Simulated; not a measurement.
# Mg3S2O: one candidate of a structure search, part 2 of 2

Aim: relax a trial structure of Mg3S2O and see where it ends.

DFT PBE, scalar-relativistic, plane waves, PAW. The steps go on from the part before.

## (5) Final relaxation

The end of the coarse run is made exact in the group found at a tolerance of 0.06 Å and reduced to its primitive cell. The moments had died out, so spin is switched off.

File input.yaml:

```yaml
crystal:
  lattice:
    - [3.1086737338, 0.0, 0.0]
    - [0.0, 3.1086737338, 0.0]
    - [0.0, 0.0, 9.3134412299]
  atoms:
    - { symbol: Mg, position: [0.0, 0.0, 0.0] }
    - { symbol: Mg, position: [0.0, 0.0, 0.6499874304] }
    - { symbol: Mg, position: [0.0, 0.0, 0.3500125696] }
    - { symbol: S, position: [0.5, 0.5, 0.8244305034] }
    - { symbol: S, position: [0.5, 0.5, 0.1755694966] }
    - { symbol: O, position: [0.5, 0.5, 0.5] }
basis:
  ecutwfc: 420
kpoints:
  mp_grid: { grid: [12, 12, 4] }
hamiltonian:
  xc: pbe
scf:
  occupations: { method: gaussian, width: 0.1 }
output:
  forces: true
  stress: true
  eigenvalues: true
relax:
  adjacent_minimum: "off"
  f_tol: 0.01
  max_steps: 80
  cell: { stress_tol: 0.05 }
```

Run with:

```
$ dft run input.yaml --threads 1 --pin off --max-ram 2560MiB --backend cpu --events-out ev --progress --plain --runs-dir out
```

The program printed (excerpt; [...] marks lines left out):

```text
Warning: RAYON_NUM_THREADS=1 ignored (pool sized by the plan → 1); use --threads N
[...]
Pseudopotentials: kind: paw
Pseudopotential: Mg, paw, valence charge 10, recommended cutoff 420 eV (normal), Mg.paw
Pseudopotential: S, paw, valence charge 6, recommended cutoff 420 eV (normal), S.paw
Pseudopotential: O, paw, valence charge 6, recommended cutoff 420 eV (normal), O.paw
Functional definition: PBE
[...]
Crystal: 6 atoms, lattice volume = 90.004 Å³
Basis set: ecut = 420 eV, 1775 PW (Γ), exchange–correlation on 48×48×128 points (8 copies of the dense FFT grid, shifted against one another)
Bands: 30, of which v1, the nominal top of the filled ones, is band 24 counted from 1 (23 counted from 0)
Symmetry: 16 space group operations
Space group: P4/mmm (ITA 123), of the structure as read, at distance tolerance 4.5e-5 Å
k-points: 84 of 576
[...]
        0.005224       0.000000       0.000000
        0.000000       0.005224       0.000000
        0.000000       0.000000       0.036405
  P = ⅓ Tr σ = 0.0156 GPa (0.156 kbar)
--- Band table (eV; the first three rows and the last of 84) ---
[...]
--- Relaxed structure (3 steps of the walk, 2 accepted, 1 SCFs on fresh bases) ---
  F+E_penalty+E_count = -8146.39195293 eV   max|allowed force component| = 3.339e-3 eV/Å   (the final SCF, on the basis selected at the relaxed cell)
  cell:  # Å, volume = 90.0989 Å³
    - [3.112044968627421, 3.339915526592629e-35, 0.0]
    - [3.339915526592629e-35, 3.112044968627421, 0.0]
    - [0.0, 0.0, 9.30309734485495]
  atoms:
    - { symbol: Mg, position: [9.680223129837981e-37, 1.8150418368446216e-37, 0.0] }
    - { symbol: Mg, position: [-4.8401115649189906e-37, -1.8150418368446216e-37, 0.6503792145819974] }
    - { symbol: Mg, position: [-4.8401115649189906e-37, 6.050139456148738e-38, 0.3496207854180025] }
    - { symbol: S, position: [0.5, 0.5, 0.8242308985626049] }
    - { symbol: S, position: [0.5, 0.5, 0.17576910143739508] }
    - { symbol: O, position: [0.5, 0.5, 0.5] }
```

It took 98 s on 1 thread of Intel Xeon at 2.50GHz (Skylake/Cascade Lake), shared host; peak memory 0.48 GiB.

Step by step:

| step | energy from step 1 (eV/cell) | largest force component (eV/Å) | pressure (GPa) | volume (Å³) |
| --- | --- | --- | --- | --- |
| 1 | 0.0000 | 0.0426 | 0.08 | 90.00 |
| 2 | 0.0009 | 0.0116 | -0.01 | 90.14 |
| 3 | -0.0003 | 0.0033 | 0.01 | 90.10 |
| 4 | -0.0004 | 0.0033 | 0.02 | 90.10 |

Step 1 is the start. Step 4 repeats the geometry before it on a plane-wave basis chosen anew for that cell, so its energy need not be comparable with the rows above. Step 2 was tried and not accepted.

|  | before | after | change |
| --- | --- | --- | --- |
| a (Å) | 3.109 | 3.112 | +0.1 % |
| b (Å) | 3.109 | 3.112 | +0.1 % |
| c (Å) | 9.313 | 9.303 | -0.1 % |
| volume (Å³/atom) | 15.00 | 15.02 | +0.1 % |
| shortest distance (Å) | 2.604 | 2.608 | +0.1 % |
| space group (0.01 Å) | P4/mmm | P4/mmm | same |

Forces and stress were held to the start's 16 operations: a distortion of lower symmetry was not tested.

## (6) Changing settings: xc revpbe, ecutwfc left out

File input.yaml:

```yaml
crystal:
  lattice:
    - [3.1120449686, 0.0, 0.0]
    - [0.0, 3.1120449686, 0.0]
    - [0.0, 0.0, 9.3030973449]
  atoms:
    - { symbol: Mg, position: [0.0, 0.0, 0.0] }
    - { symbol: Mg, position: [0.0, 0.0, 0.6503792146] }
    - { symbol: Mg, position: [0.0, 0.0, 0.3496207854] }
    - { symbol: S, position: [0.5, 0.5, 0.8242308986] }
    - { symbol: S, position: [0.5, 0.5, 0.1757691014] }
    - { symbol: O, position: [0.5, 0.5, 0.5] }
kpoints:
  mp_grid: { grid: [12, 12, 4] }
hamiltonian:
  xc: revpbe
scf:
  occupations: { method: gaussian, width: 0.1 }
output:
  forces: true
  eigenvalues: true
  stress: true
```

Run with:

```
$ dft run input.yaml --threads 1 --pin off --max-ram 2560MiB --backend cpu --events-out ev --progress --plain --runs-dir out
```

The program printed (excerpt; [...] marks lines left out):

```text
Warning: RAYON_NUM_THREADS=1 ignored (pool sized by the plan → 1); use --threads N
[...]
[... 4 set-up lines as earlier in the session ...]
Functional definition: revPBE
[...]
Crystal: 6 atoms, lattice volume = 90.099 Å³
Basis set: ecut = 420 eV, 1791 PW (Γ), exchange–correlation on 48×48×128 points (8 copies of the dense FFT grid, shifted against one another)
Bands: 30, of which v1, the nominal top of the filled ones, is band 24 counted from 1 (23 counted from 0)
[... 2 set-up lines as earlier in the session ...]
k-points: 84 of 576
[...]
SCF iter   9: F=-8158.626524 eV  HF=-8158.626524 eV  |F-HF|=2.72e-8  |Δ(HF+E_count)|=   1.18e-7  Δρ=6.39e-6  dr2=6.32e-8  ethr=2.08e-10  ⟨swp⟩=7.5  Hψ=12974  notcnv=0
[...]
SCF converged after 9 iterations
Free energy (F): -8158.626524 eV
[...]
E sigma→0 (E₀):  -8158.625039 eV
Entropy (-TS):   -0.002971 eV (-0.495 meV/atom)
Fermi energy:    8.956767 eV
[...]
--- Forces (eV/Å), atoms counted from 1 ---
  atom   1  Mg    -0.00000000     0.00000000     0.00000000
  atom   2  Mg     0.00000000     0.00000000     0.03310008
  atom   3  Mg     0.00000000     0.00000000    -0.03310008
  atom   4  S      0.00000000     0.00000000    -0.00202503
  atom   5  S      0.00000000     0.00000000     0.00202503
  atom   6  O      0.00000000     0.00000000     0.00000000
[...]
--- Stress (GPa, compression-positive) ---
        1.904324       0.000000       0.000000
        0.000000       1.904324       0.000000
        0.000000       0.000000       1.867335
  P = ⅓ Tr σ = 1.8920 GPa (18.920 kbar)
--- Band table (eV; the first three rows and the last of 84) ---
[...]
```

Run time: 24 s. Hardware: 1 thread of Intel Xeon at 2.50GHz (Skylake/Cascade Lake), shared host; peak memory 0.46 GiB.

```csv
run,ending,energy change,pressure (GPa),gap (eV),force (eV/Å),cycles,time
step 5,converged,-,0.0,0.00,0.00,-,98 s
variant,converged,not comparable,1.9,0.00,0.03,9,24 s
```

A change of functional puts the total energy on another scale; the pressure goes from 0.0 to 1.9 GPa and the largest force goes from 0.00 to 0.03 eV/Å. At this fixed cell a higher pressure means that this functional prefers a larger volume than the reference.

## (7) Results

This closing draws on all 2 parts. Changes of volume or cell count from the first structure of part 1.

| quantity | value |
| --- | --- |
| symmetry at the end (tolerance 0.05 Å) | space group P4/mmm (No. 123) |
| conventional cell | a = 3.112 Å, b = 3.112 Å, c = 9.303 Å, α = 90.00°, β = 90.00°, γ = 90.00° |
| volume | 15.02 Å³/atom |
| energy over the elements (uncorrected; H, N, O, F and Cl as molecules) | -0.98 eV/atom |
| gap on the mesh | none (metal) |

What this shows: The space group P4/mmm (No. 123) is kept, and the volume per atom shrinks by 26.9 % from the first guess. A negative formation energy is needed for stability but isn't enough; other structures and compounds were not set against it here. No finished test with a distortion of lower symmetry is shown, so the end may be a saddle point. Some metallic runs here have no spin polarisation while others do; where cell and settings agree, the difference is what magnetism gains. Other magnetic orders were not searched.
